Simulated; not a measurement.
# InH3+ (doublet): correlated methods under varied settings at a displaced geometry (v1)

What do other methods and options give for InH3+ (doublet) at this geometry, and how long do they take?

The runs use an electronic-structure code, Gaussian basis; the settings change from run to run.

18 further runs of the same task are left out: 6 for a known fault of the program, 4 that didn't finish, 8 set aside as unsound or not needed.

**1. The geometry**

The geometry is a PBE0/def2-TZVP stationary point (not a proven minimum) with its atoms shifted at random (size 0.040 Å). No spin-orbit coupling is included. Elements past krypton take def2 core potentials.

4 atoms, charge 1, spin multiplicity 2.

Atoms are counted from 1 here; the program's logs count them from 0.

Bond lengths: In1–H3 1.720 Å, In1–H4 1.646 Å. Angles: H3–In1–H4 175.5°.

**2. MP2 on ROHF/def2-SVP**

Contents of in.yaml:

```yaml
crystal:
  periodic: [false, false, false]
  atoms:
    - {symbol: In, position_ang: [0.000080, -0.018853, 0.001313]}
    - {symbol: H, position_ang: [-0.000753, 2.316843, -0.078828]}
    - {symbol: H, position_ang: [0.047211, -0.101186, -1.716235]}
    - {symbol: H, position_ang: [-0.055566, -0.068046, 1.645471]}
basis:
  gaussian: {orbitals: def2-SVP}
total_charge: 1
magnetization: {spin_polarized: false, initial_magnetization: 1}
correlation: {method: mp2, electrons: valence}
accuracy: high
```

Launch:

```console
dft run in.yaml --threads 1 --pin off --events-out ev --progress --plain --max-ram 2393MiB
```

Output:

```text
Functional definition: HF
  name "HF"
  cite "Fock, Z. Phys. 61, 126 (1930) doi:10.1007/BF01340294"
  parent pbe
  exchange = exact_x
  correlation = 0
965 factors; integrals over basis functions are off by at most 3.1e-9 eV
mean field evaluation 1: about -5185.2376 eV, gradient 8.2e0 eV
mean field evaluation 2: about -5185.2439 eV, gradient 8.1e0 eV
mean field evaluation 4: about -5186.1476 eV, gradient 4.6e-1 eV
mean field evaluation 8: about -5186.1481 eV, gradient 3.0e-4 eV
mean field -5186.14813563 eV, -190.5874286871 hartree, gradient 1.5e-8 eV, S^2 0.750000; 0 other end points of the search recorded, 0 dependent functions left out
mean field evaluation 16: about -5186.1518 eV, gradient 5.6e-1 eV
4 core orbitals not correlated: weight in the atoms' cores, before any rotation towards them, 1.000 or more for the frozen orbitals, at most 0.000 for the correlated occupied ones
reference -5186.14813563 eV, -190.5874286871 hartree; 8, 7 occupied and 29, 30 virtual orbitals, 965 factors
second order -2.04769421 eV of doubles, -0.00596236 eV of singles
Total energy: -5188.20179220 eV, -190.6628991739 hartree
```

Wall time 0.69 s (1 thread of Intel Xeon 6975P-C, shared host).

**3. BCCD/def2-SVP**

Changes to in.yaml since step 2:

```diff
@@ -11,3 +11,4 @@
 magnetization: {spin_polarized: false, initial_magnetization: 1}
-correlation: {method: mp2, electrons: valence}
-accuracy: high
+hamiltonian: {xc: {name: PBE}}
+correlation: {method: bccd, electrons: valence}
+scf: {omitted_lower_state_checks: [cluster_reference]}
```

The command is unchanged.

Output, shortened:

```text
Functional definition: PBE
  name "PBE"
  cite "Perdew, Burke & Ernzerhof, Phys. Rev. Lett. 77, 3865 (1996) doi:10.1103/PhysRevLett.77.3865"
  parent pbe
[...]
492 factors; integrals over basis functions are off by at most 6.8e-4 eV
[...]
mean field -5211.56051384 eV, -191.5213163610 hartree, gradient 1.3e-6 eV, S^2 0.750000; 0 other end points of the search recorded, 0 dependent functions left out
4 core orbitals not correlated: weight in the atoms' cores, before any rotation towards them, 1.000 or more for the frozen orbitals, at most 0.000 for the correlated occupied ones
reference -5185.53200830 eV, -190.5647864251 hartree; 8, 7 occupied and 29, 30 virtual orbitals, 492 factors
second order -2.35427837 eV of doubles, -0.44604829 eV of singles
cycle   1  -3.02393835 eV  change   -2.3e-1 eV  update   5.4e-2
[...]
cycle   9  -3.16074382 eV  change    1.7e-5 eV  update   1.8e-5
Total energy: -5188.69275212 eV, -190.6809416181 hartree
Checks for a lower state left out: cluster_reference
```

It took 1.5 s on 1 thread of Intel Xeon 6975P-C, shared host.

From the report: correlation -3.1607 eV; largest double amplitude 0.07.

**4. BCCD(T) on ROHF/def2-SVP**

Changes to in.yaml since step 3:

```diff
@@ -11,4 +11,3 @@
 magnetization: {spin_polarized: false, initial_magnetization: 1}
-hamiltonian: {xc: {name: PBE}}
-correlation: {method: bccd, electrons: valence}
-scf: {omitted_lower_state_checks: [cluster_reference]}
+correlation: {method: bccd_t, electrons: valence}
+accuracy: high
```

The command is unchanged.

Output, shortened:

```text
Functional definition: HF
  name "HF"
  cite "Fock, Z. Phys. 61, 126 (1930) doi:10.1007/BF01340294"
  parent pbe
[...]
965 factors; integrals over basis functions are off by at most 3.1e-9 eV
[...]
mean field -5186.14813563 eV, -190.5874286871 hartree, gradient 1.5e-8 eV, S^2 0.750000; 0 other end points of the search recorded, 0 dependent functions left out
4 core orbitals not correlated: weight in the atoms' cores, before any rotation towards them, 1.000 or more for the frozen orbitals, at most 0.000 for the correlated occupied ones
reference -5186.14813563 eV, -190.5874286871 hartree; 8, 7 occupied and 29, 30 virtual orbitals, 965 factors
second order -2.04769421 eV of doubles, -0.00596236 eV of singles
cycle   1  -2.38045050 eV  change   -3.3e-1 eV  update   5.4e-2
[...]
cycle  24  -2.55280918 eV  change  -1.7e-10 eV  update  6.3e-10
perturbative correction -0.06689272 eV, -0.0024582622 hartree
Total energy: -5188.76783754 eV, -190.6837009564 hartree
```

Run time: 2.9 s. Hardware: 1 thread of Intel Xeon 6975P-C, shared host.

From the report: correlation -2.6197 eV; largest double amplitude 0.07.

**5. NEVPT4(SD)(3,2)/def2-SVP**

Changes to in.yaml since step 4:

```diff
@@ -11,3 +11,3 @@
 magnetization: {spin_polarized: false, initial_magnetization: 1}
-correlation: {method: bccd_t, electrons: valence}
+correlation: {method: fic_nevpt4_sd, electrons: outside_noble_gas, active_space: {window: {electrons: 3, orbitals: 2}, states: [{multiplicity: 2, weights: [1, 0.5]}]}}
 accuracy: high
```

The command is unchanged.

Output:

```text
Functional definition: HF
  name "HF"
  cite "Fock, Z. Phys. 61, 126 (1930) doi:10.1007/BF01340294"
  parent pbe
  exchange = exact_x
  correlation = 0
965 factors; integrals over basis functions are off by at most 3.1e-9 eV
mean field evaluation 1: about -5185.2376 eV, gradient 8.2e0 eV
mean field evaluation 2: about -5185.2439 eV, gradient 8.1e0 eV
mean field evaluation 4: about -5186.1476 eV, gradient 4.6e-1 eV
mean field evaluation 8: about -5186.1481 eV, gradient 3.0e-4 eV
mean field -5186.14813563 eV, -190.5874286871 hartree, gradient 1.5e-8 eV, S^2 0.750000; 0 other end points of the search recorded, 0 dependent functions left out
reference -5186.14813563 eV, -190.5874286871 hartree; 12, 11 occupied and 29, 30 virtual orbitals, 965 factors
state -5185.64387158 eV, -190.5688973249 hartree
state -5180.15628701 eV, -190.3672323116 hartree
state -5185.64387158 eV, -190.5688973249 hartree; corrected -5187.82876636 eV, -190.6491907270 hartree
state -5180.15628701 eV, -190.3672323116 hartree; corrected -5184.01457433 eV, -190.5090217554 hartree
Total energy: -5186.55736902 eV, -190.6024677365 hartree
```

Run time: 0.9 s. Hardware: 1 thread of Intel Xeon 6975P-C, shared host.

From the report: 2 determinants; active occupations (of the averaged states) 1.67, 1.33.

**6. HF/def2-SVP**

Contents of in.yaml:

```yaml
crystal:
  periodic: [false, false, false]
  atoms:
    - {symbol: In, position_ang: [0.000080, -0.018853, 0.001313]}
    - {symbol: H, position_ang: [-0.000753, 2.316843, -0.078828]}
    - {symbol: H, position_ang: [0.047211, -0.101186, -1.716235]}
    - {symbol: H, position_ang: [-0.055566, -0.068046, 1.645471]}
basis:
  gaussian: {orbitals: def2-SVP, fitting: {mean_field: def2-universal-jkfit}}
total_charge: 1
magnetization: {spin_polarized: false, initial_magnetization: 1}
hamiltonian: {xc: hf}
output: {forces: true, orbitals: {seedname: orbitals}}
```

The command is unchanged.

Output, shortened:

```text
Functional definition: HF
  name "HF"
  cite "Fock, Z. Phys. 61, 126 (1930) doi:10.1007/BF01340294"
  parent pbe
[...]
272 factors; integrals over basis functions are off by at most 5.3e-1 eV
[...]
mean field -5186.14769394 eV, -190.5874124552 hartree, gradient 2.5e-5 eV, S^2 0.750000; 0 other end points of the search recorded, 0 dependent functions left out
[...]
reference -5186.14769394 eV, -190.5874124552 hartree; 12, 11 occupied and 29, 30 virtual orbitals, 272 factors
Total energy: -5186.14769394 eV, -190.5874124552 hartree
Atom 0 at     0.000080    -0.018853     0.001313 Å, force     0.018481    -0.282894    -1.136865 eV/Å
Atom 1 at    -0.000753     2.316843    -0.078828 Å, force     0.000219     0.327613    -0.003202 eV/Å
Atom 2 at     0.047211    -0.101186    -1.716235 Å, force    -0.009711    -0.004507     0.635558 eV/Å
Atom 3 at    -0.055566    -0.068046     1.645471 Å, force    -0.008988    -0.040212     0.504509 eV/Å
Dipole moment:     0.002262     0.150151     0.006678 e Å
```

It took 0.12 s on 1 thread of Intel Xeon 6975P-C, shared host.

**7. NEVPT2(17,9)/def2-SVP**

Changes to in.yaml since step 6:

```diff
@@ -8,6 +8,5 @@
 basis:
-  gaussian: {orbitals: def2-SVP, fitting: {mean_field: def2-universal-jkfit}}
+  gaussian: {orbitals: def2-SVP}
 total_charge: 1
 magnetization: {spin_polarized: false, initial_magnetization: 1}
-hamiltonian: {xc: hf}
-output: {forces: true, orbitals: {seedname: orbitals}}
+correlation: {method: sc_nevpt2, electrons: all, active_space: {window: {electrons: 17, orbitals: 9}}}
```

Same command.

Output:

```text
Functional definition: HF
  name "HF"
  cite "Fock, Z. Phys. 61, 126 (1930) doi:10.1007/BF01340294"
  parent pbe
  exchange = exact_x
  correlation = 0
492 factors; integrals over basis functions are off by at most 6.8e-4 eV
mean field evaluation 1: about -5185.2271 eV, gradient 8.1e0 eV
mean field evaluation 2: about -5185.2431 eV, gradient 8.2e0 eV
mean field evaluation 4: about -5186.1466 eV, gradient 4.6e-1 eV
mean field evaluation 8: about -5186.1481 eV, gradient 2.5e-2 eV
mean field -5186.14805984 eV, -190.5874259016 hartree, gradient 1.2e-6 eV, S^2 0.750000; 0 other end points of the search recorded, 0 dependent functions left out
reference -5186.14805984 eV, -190.5874259016 hartree; 12, 11 occupied and 29, 30 virtual orbitals, 492 factors
state -5186.14805984 eV, -190.5874259016 hartree
state -5186.14805984 eV, -190.5874259016 hartree; corrected -5188.16477486 eV, -190.6615388116 hartree
WARN: 8 active orbitals are nearly empty or full. The corrections depend on them more than the energy does, and are more stable in an active space without them
Total energy: -5188.16477486 eV, -190.6615388116 hartree
```

Run time: 0.78 s. Hardware: 1 thread of Intel Xeon 6975P-C, shared host.

From the report: 9 determinants; active occupations 2.00, 2.00, 2.00, 2.00, 2.00, 2.00, 2.00, 2.00, 1.00. The report marks this result as in doubt.

**8. NEVPT2(5,6)/def2-SVP**

Changes to in.yaml since step 7:

```diff
@@ -11,2 +11,4 @@
 magnetization: {spin_polarized: false, initial_magnetization: 1}
-correlation: {method: sc_nevpt2, electrons: all, active_space: {window: {electrons: 17, orbitals: 9}}}
+correlation: {method: sc_nevpt2, electrons: outside_noble_gas, active_space: {window: {electrons: 5, orbitals: 6}, states: [{multiplicity: 2, weights: [0.5, 1, 1]}]}}
+scf: {lower_state_search: off}
+output: {forces: true}
```

Same command.

Output, shortened:

```text
Functional definition: HF
  name "HF"
  cite "Fock, Z. Phys. 61, 126 (1930) doi:10.1007/BF01340294"
  parent pbe
[...]
874 factors; integrals over basis functions are off by at most 2.1e-7 eV
[...]
mean field -5186.14813561 eV, -190.5874286862 hartree, gradient 1.7e-6 eV, S^2 0.750000; 0 other end points of the search recorded, 0 dependent functions left out
reference -5186.14813561 eV, -190.5874286862 hartree; 12, 11 occupied and 29, 30 virtual orbitals, 874 factors
state -5186.26763692 eV, -190.5918202785 hartree
state -5183.07995142 eV, -190.4746749968 hartree
state -5181.12683693 eV, -190.4028993632 hartree
state -5186.26763692 eV, -190.5918202785 hartree; corrected -5187.54204788 eV, -190.6386540173 hartree
state -5183.07995142 eV, -190.4746749968 hartree; corrected -5183.73095450 eV, -190.4985989188 hartree
state -5181.12683693 eV, -190.4028993632 hartree; corrected -5181.61223531 eV, -190.4207374249 hartree
[...]
Total energy: -5183.64568550 eV, -190.4954653409 hartree
Atom 0 at     0.000080    -0.018853     0.001313 Å, force     0.033167     1.929186    -0.723982 eV/Å
Atom 1 at    -0.000753     2.316843    -0.078828 Å, force     0.002163    -0.888439     0.035893 eV/Å
Atom 2 at     0.047211    -0.101186    -1.716235 Å, force     0.040719    -0.517745    -1.525893 eV/Å
Atom 3 at    -0.055566    -0.068046     1.645471 Å, force    -0.076049    -0.523002     2.213982 eV/Å
Dipole moment:     0.000181    -0.182836    -0.060104 e Å
Checks for a lower state left out: stability, starts, cluster_reference, orbital_swaps, neighbouring_geometries, increment
```

Run time: 2 s. Hardware: 1 thread of Intel Xeon 6975P-C, shared host.

From the report: 300 determinants; active occupations (of the averaged states) 1.92, 1.30, 1.19, 0.40, 0.11, 0.07.

**9. BCCD on ROHF/def2-SVP**

Changes to in.yaml since step 8:

```diff
@@ -11,4 +11,3 @@
 magnetization: {spin_polarized: false, initial_magnetization: 1}
-correlation: {method: sc_nevpt2, electrons: outside_noble_gas, active_space: {window: {electrons: 5, orbitals: 6}, states: [{multiplicity: 2, weights: [0.5, 1, 1]}]}}
-scf: {lower_state_search: off}
-output: {forces: true}
+correlation: {method: bccd, electrons: outside_noble_gas}
+scf: {lower_state_search: full}
```

Launched as before.

Output, shortened:

```text
Functional definition: HF
  name "HF"
  cite "Fock, Z. Phys. 61, 126 (1930) doi:10.1007/BF01340294"
  parent pbe
[...]
492 factors; integrals over basis functions are off by at most 6.8e-4 eV
[...]
mean field -5186.14805984 eV, -190.5874259016 hartree, gradient 1.2e-6 eV, S^2 0.750000; 3 other end points of the search recorded, 0 dependent functions left out
[...]
9 core orbitals not correlated: weight in the atoms' cores, before any rotation towards them, 0.992 or more for the frozen orbitals, at most 0.005 for the correlated occupied ones
reference -5186.14805984 eV, -190.5874259016 hartree; 3, 2 occupied and 29, 30 virtual orbitals, 492 factors
second order -1.29294977 eV of doubles, -0.00551638 eV of singles
cycle   1  -1.60121592 eV  change   -3.0e-1 eV  update   4.8e-2
[...]
cycle  11  -1.74840247 eV  change   -2.7e-6 eV  update   5.5e-6
Total energy: -5187.89646230 eV, -190.6516785071 hartree
```

It took 0.6 s on 1 thread of Intel Xeon 6975P-C, shared host.

From the report: correlation -1.7484 eV; largest double amplitude 0.07.

**10. CCSDT(Q) on UHF/def2-SVP**

Changes to in.yaml since step 9:

```diff
@@ -10,4 +10,4 @@
 total_charge: 1
-magnetization: {spin_polarized: false, initial_magnetization: 1}
-correlation: {method: bccd, electrons: outside_noble_gas}
-scf: {lower_state_search: full}
+magnetization: {spin_polarized: true, initial_magnetization: 1}
+correlation: {method: ccsdt_q, electrons: outside_noble_gas, diis_vectors: 4}
+accuracy: high
```

Same command.

Output, shortened:

```text
Functional definition: HF
  name "HF"
  cite "Fock, Z. Phys. 61, 126 (1930) doi:10.1007/BF01340294"
  parent pbe
[...]
965 factors; integrals over basis functions are off by at most 3.1e-9 eV
[...]
mean field -5186.15847834 eV, -190.5878087747 hartree, gradient 3.7e-8 eV, S^2 0.751866; 0 other end points of the search recorded, 0 dependent functions left out
9 core orbitals not correlated: weight in the atoms' cores, before any rotation towards them, 0.992 or more for the frozen orbitals, at most 0.005 for the correlated occupied ones
reference -5186.15847834 eV, -190.5878087747 hartree; 3, 2 occupied and 29, 30 virtual orbitals, 965 factors
second order -1.29191619 eV of doubles, -0.00000000 eV of singles
cycle   1  -1.58822455 eV  change   -3.0e-1 eV  update   4.8e-2
[...]
cycle  27  -1.76688439 eV  change  -2.0e-10 eV  update  3.5e-10
perturbative correction -0.00050656 eV, -0.0000186158 hartree
Total energy: -5187.92586929 eV, -190.6527591941 hartree
```

Run time: 4.2 s. Hardware: 1 thread of Intel Xeon 6975P-C, shared host.

From the report: ⟨S²⟩ of the determinant 0.752 (pure doublet: 0.75); correlation -1.7674 eV; T1 0.014; largest double amplitude 0.08.

**11. All runs side by side**

Where basis and cores are those of an earlier FCI/def2-SVP run (-5187.9247 eV), and the state is the same kind, the miss against it is given. † marks a result that the program doubts.

```
                                            level         correlated  functions  energy (eV)  from FCI (meV)    time
                             MP2 on ROHF/def2-SVP            valence         41   -5188.2018                  0.69 s
                  BCCD/def2-SVP (on PBE orbitals)            valence         41   -5188.6928                   1.5 s
                         BCCD(T) on ROHF/def2-SVP            valence         41   -5188.7678                   2.9 s
NEVPT4(SD)(3,2)/def2-SVP (mean of several states)  outside noble gas         41   -5186.5574                   0.9 s
                                      HF/def2-SVP                            41   -5186.1477          1777.0  0.12 s
                          NEVPT2(17,9)/def2-SVP †                all         41   -5188.1648                  0.78 s
    NEVPT2(5,6)/def2-SVP (mean of several states)  outside noble gas         41   -5183.6457                     2 s
                            BCCD on ROHF/def2-SVP  outside noble gas         41   -5187.8965            28.2   0.6 s
                         CCSDT(Q) on UHF/def2-SVP  outside noble gas         41   -5187.9259            -1.2   4.2 s
```

**12. Results**

| quantity | value |
| --- | --- |
| runs | 9 |
| quickest | HF/def2-SVP, 0.12 s |
| slowest | CCSDT(Q) on UHF/def2-SVP, 4.2 s |

In words: Total energies in different bases, with other cores or another treatment of relativity can't be set against each other. CCSDT(Q) on UHF/def2-SVP took 35 times as long as HF/def2-SVP; the jobs differ in more than the method. Among the correlated runs with a miss given, it spans -1 to +28 meV. Hartree-Fock, CASSCF and CASCI lack dynamic correlation by design.
